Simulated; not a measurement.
# NiRh2S4 (Fd-3m): band structure in Python

Aim: a band structure, for NiRh2S4 (Fd-3m), run from a script.

Program: an electronic-structure code, driven from Python. Level of theory: DFT r2SCAN+U, plane waves, PAW. These are calculated values, not measurements.

## (1) Starting point

It takes space group Fd-3m (No. 227, cubic). The conventional cell has a = 9.736 Å, b = 9.736 Å, c = 9.736 Å, α = 90.00°, β = 90.00°, γ = 90.00°. Around Ni (site symmetry -43m) lie 4 S at 2.20 Å. Around Rh (site symmetry -3m) lie 6 S at 2.38 Å. S (site symmetry 3m) is surrounded by 1 Ni at 2.20 Å and 3 Rh at 2.38 Å.

No structure file is read: the coordinates are typed or built in the script.

## (2) Script

File nirh2s4_bands.py:

```python
"""Bands of NiRh2S4 along a path through the zone."""

import warnings

import dft
import numpy as np


def main() -> None:
    lattice = dft.Lattice.of(
        (0.0, 4.867785, 4.867785),
        (4.867785, 0.0, 4.867785),
        (4.867785, 4.867785, 0.0),
    )
    sites = [
        ("Ni", (0.25, 0.25, 0.25), 1.5),
        ("Ni", (0.0, 0.0, 0.0), -1.5),
        ("Rh", (0.125, 0.625, 0.625), 0.0),
        ("Rh", (0.625, 0.125, 0.625), 0.0),
        ("Rh", (0.625, 0.625, 0.125), 0.0),
        ("Rh", (0.625, 0.625, 0.625), 0.0),
        ("S", (0.858945, 0.380352, 0.380352), 0.0),
        ("S", (0.380352, 0.858945, 0.380352), 0.0),
        ("S", (0.380352, 0.380352, 0.858945), 0.0),
        ("S", (0.380352, 0.380352, 0.380352), 0.0),
        ("S", (0.391055, 0.869648, 0.869648), 0.0),
        ("S", (0.869648, 0.391055, 0.869648), 0.0),
        ("S", (0.869648, 0.869648, 0.391055), 0.0),
        ("S", (0.869648, 0.869648, 0.869648), 0.0),
    ]
    crystal = dft.Crystal(lattice=lattice)
    for symbol, position, moment in sites:
        crystal = crystal.atom(symbol, position, moment=moment or None)

    # vertices of the path, as fractions of the reciprocal vectors
    path = [
        ("K", (0.375, 0.375, 0.75)),
        ("G", (0.0, 0.0, 0.0)),
        ("L", (0.5, 0.5, 0.5)),
        ("W", (0.5, 0.25, 0.75)),
        ("X", (0.5, 0.0, 0.5)),
    ]
    base = (
        crystal.calculation()
        .occupations("fermi_dirac")
        .kpoints(mesh=(6, 6, 6))
        .hubbard("Ni", "d", u_eff=2.0)
        .basis(650)
        .functional("r2SCAN")
        .spin("collinear")
        .band_structure([point for _, point in path], intervals=8)
        .scf(extra_bands=8)
        .band_table()
    )
    with warnings.catch_warnings(record=True) as caught:
        warnings.simplefilter("always")
        res = base.run(threads=1, pin="off")
    print("warnings raised:", sorted(w.category.__name__ for w in caught) or "none")
    report = res.report

    print(f"free energy      {report['free_energy_ev']:.5f} eV")
    print(f"per atom         {report['free_energy_ev'] / len(res.lattice.sites):.5f} eV")
    print(f"SCF iterations   {report['n_iterations']}  (converged: {report['converged']})")

    edges = report.get("band_edges_ev")
    if edges:
        print(f"band edges on the mesh: {edges[0]:.3f} and {edges[1]:.3f} eV, gap {edges[1] - edges[0]:.3f} eV")
    else:
        print("no band edges reported (a metal, or a gap too narrow for this smearing); Fermi level", round(report["fermi_energy_ev"], 3), "eV")

    bands = res.band_structure()
    fermi = bands.fermi_energy_ev
    print(f"zero of the bands: {fermi:.3f} eV, the Fermi level found on the SCF mesh")
    for spin, channel in enumerate(bands.channels):
        levels = channel.eigenvalues_ev - fermi
        crossing = [b for b in range(levels.shape[1]) if levels[:, b].min() < 0 < levels[:, b].max()]
        print(f"channel {spin}: bands that cross the Fermi level on this path:", [b + 1 for b in crossing] or "none")
        shown = crossing or sorted(np.argsort(np.abs(levels).min(axis=0))[:2])
        for k, row in zip(bands.kpoints_frac, levels[:, shown]):
            print(f"{k[0]:7.3f} {k[1]:7.3f} {k[2]:7.3f}  ", " ".join(f"{e:8.3f}" for e in row))


if __name__ == "__main__":
    main()
```

## (3) The input behind the calls

The engine receives this input:

```yaml
crystal:
  lattice:
    - [0.0, 4.867785, 4.867785]
    - [4.867785, 0.0, 4.867785]
    - [4.867785, 4.867785, 0.0]
  atoms:
    - { symbol: Ni, position: [0.25, 0.25, 0.25], spin: 1.5 }
    - { symbol: Ni, position: [0.0, 0.0, 0.0], spin: -1.5 }
    - { symbol: Rh, position: [0.125, 0.625, 0.625] }
    - { symbol: Rh, position: [0.625, 0.125, 0.625] }
    - { symbol: Rh, position: [0.625, 0.625, 0.125] }
    - { symbol: Rh, position: [0.625, 0.625, 0.625] }
    - { symbol: S, position: [0.858945, 0.380352, 0.380352] }
    - { symbol: S, position: [0.380352, 0.858945, 0.380352] }
    - { symbol: S, position: [0.380352, 0.380352, 0.858945] }
    - { symbol: S, position: [0.380352, 0.380352, 0.380352] }
    - { symbol: S, position: [0.391055, 0.869648, 0.869648] }
    - { symbol: S, position: [0.869648, 0.391055, 0.869648] }
    - { symbol: S, position: [0.869648, 0.869648, 0.391055] }
    - { symbol: S, position: [0.869648, 0.869648, 0.869648] }
basis:
  ecutwfc: 650.0
kpoints:
  mp_grid:
    grid: [6, 6, 6]
  band_path:
    path:
      - [0.375, 0.375, 0.75]
      - [0.0, 0.0, 0.0]
      - [0.5, 0.5, 0.5]
      - [0.5, 0.25, 0.75]
      - [0.5, 0.0, 0.5]
    npoints: 8
hamiltonian:
  xc: r2scan
  hubbard:
    - { species: Ni, l: d, u_eff: 2.0 }
magnetization:
  spin_polarized: true
scf:
  n_extra_bands: 8
  occupations:
    method: fermi_dirac
output:
  eigenvalues: true
```

## (4) The run

Launch:

```
$ python nirh2s4_bands.py
```

What it wrote:

```text
warnings raised: ['DeckWarning', 'RunWarning', 'RunWarning', 'RunWarning', 'RunWarning']
free energy      -44604.53422 eV
per atom         -3186.03816 eV
SCF iterations   24  (converged: True)
no band edges reported (a metal, or a gap too narrow for this smearing); Fermi level 11.202 eV
zero of the bands: 11.202 eV, the Fermi level found on the SCF mesh
channel 0: bands that cross the Fermi level on this path: [76, 77]
  0.375   0.375   0.750     -0.136    0.007
  0.328   0.328   0.656     -0.139   -0.087
  0.281   0.281   0.562     -0.201   -0.091
  0.234   0.234   0.469     -0.104   -0.028
  0.188   0.188   0.375      0.048    0.082
  0.141   0.141   0.281      0.142    0.228
  0.094   0.094   0.187      0.247    0.315
  0.047   0.047   0.094      0.333    0.356
  0.000   0.000   0.000      0.367    0.367
  0.062   0.062   0.062      0.347    0.363
  0.125   0.125   0.125      0.294    0.349
  0.188   0.188   0.188      0.225    0.321
  0.250   0.250   0.250      0.158    0.272
  0.312   0.312   0.312      0.106    0.194
  0.375   0.375   0.375      0.073    0.082
  0.438   0.438   0.438     -0.054   -0.054
  0.500   0.500   0.500     -0.143   -0.143
  0.500   0.469   0.531     -0.140   -0.124
  0.500   0.438   0.562     -0.137   -0.088
  0.500   0.406   0.594     -0.135   -0.051
  0.500   0.375   0.625     -0.133   -0.021
  0.500   0.344   0.656     -0.132   -0.001
  0.500   0.312   0.688     -0.128    0.007
[...]
  0.500   0.125   0.625     -0.046    0.066
  0.500   0.094   0.594     -0.044    0.082
  0.500   0.062   0.562     -0.033    0.093
  0.500   0.031   0.531     -0.017    0.100
  0.500   0.000   0.500     -0.008    0.103
channel 1: bands that cross the Fermi level on this path: [76, 77]
  0.375   0.375   0.750     -0.136    0.007
  0.328   0.328   0.656     -0.139   -0.087
  0.281   0.281   0.562     -0.201   -0.091
  0.234   0.234   0.469     -0.104   -0.028
  0.188   0.188   0.375      0.048    0.082
  0.141   0.141   0.281      0.142    0.228
  0.094   0.094   0.187      0.247    0.315
  0.047   0.047   0.094      0.333    0.356
  0.000   0.000   0.000      0.367    0.367
  0.062   0.062   0.062      0.347    0.363
  0.125   0.125   0.125      0.294    0.349
  0.188   0.188   0.188      0.225    0.321
  0.250   0.250   0.250      0.158    0.272
  0.312   0.312   0.312      0.106    0.194
  0.375   0.375   0.375      0.073    0.082
  0.438   0.438   0.438     -0.054   -0.054
  0.500   0.500   0.500     -0.143   -0.143
  0.500   0.469   0.531     -0.140   -0.124
  0.500   0.438   0.562     -0.137   -0.088
  0.500   0.406   0.594     -0.135   -0.051
  0.500   0.375   0.625     -0.133   -0.021
  0.500   0.344   0.656     -0.132   -0.001
  0.500   0.312   0.688     -0.128    0.007
  0.500   0.281   0.719     -0.078    0.003
  0.500   0.250   0.750     -0.026   -0.017
  0.500   0.219   0.719     -0.028   -0.004
  0.500   0.188   0.688     -0.034    0.021
  0.500   0.156   0.656     -0.041    0.045
  0.500   0.125   0.625     -0.046    0.066
  0.500   0.094   0.594     -0.044    0.082
  0.500   0.062   0.562     -0.033    0.093
  0.500   0.031   0.531     -0.017    0.100
  0.500   0.000   0.500     -0.008    0.103
```

Wall time 23 min (1 thread of Arm Neoverse V1, shared host); peak memory 2.5 GiB.

## (5) The run's own record

The report of the run holds:

| item | value |
| --- | --- |
| SCF cycles in all | 30 |
| k-points solved | 16 |
| plane waves | 8657 |
| bands | 84 |
| valence electrons | 152 |
| free energy (eV) | -44604.53422 |
| Fermi level (eV) | 11.202 |

## (6) Outcome

| quantity | value |
| --- | --- |
| free energy | -44604.5342 eV (-3186.0382 eV/atom) |
| gap on the mesh | none |
| moment, net / absolute | 0.00 / 1.77 μB per cell |

The mesh shows no gap. The magnetic order follows from the starting moments and needn't be the lowest. The computed bands are complete only to about 1.9 eV above the Fermi level. The zero of the levels is a convention of the potentials, so an absolute Fermi energy is no work function. r2SCAN tends to overestimate the moments of itinerant magnets. The structure comes from a database of computed cells and needn't be a stable or known phase. Gaps and levels are Kohn-Sham values on a finite set of k-points, without spin-orbit coupling.
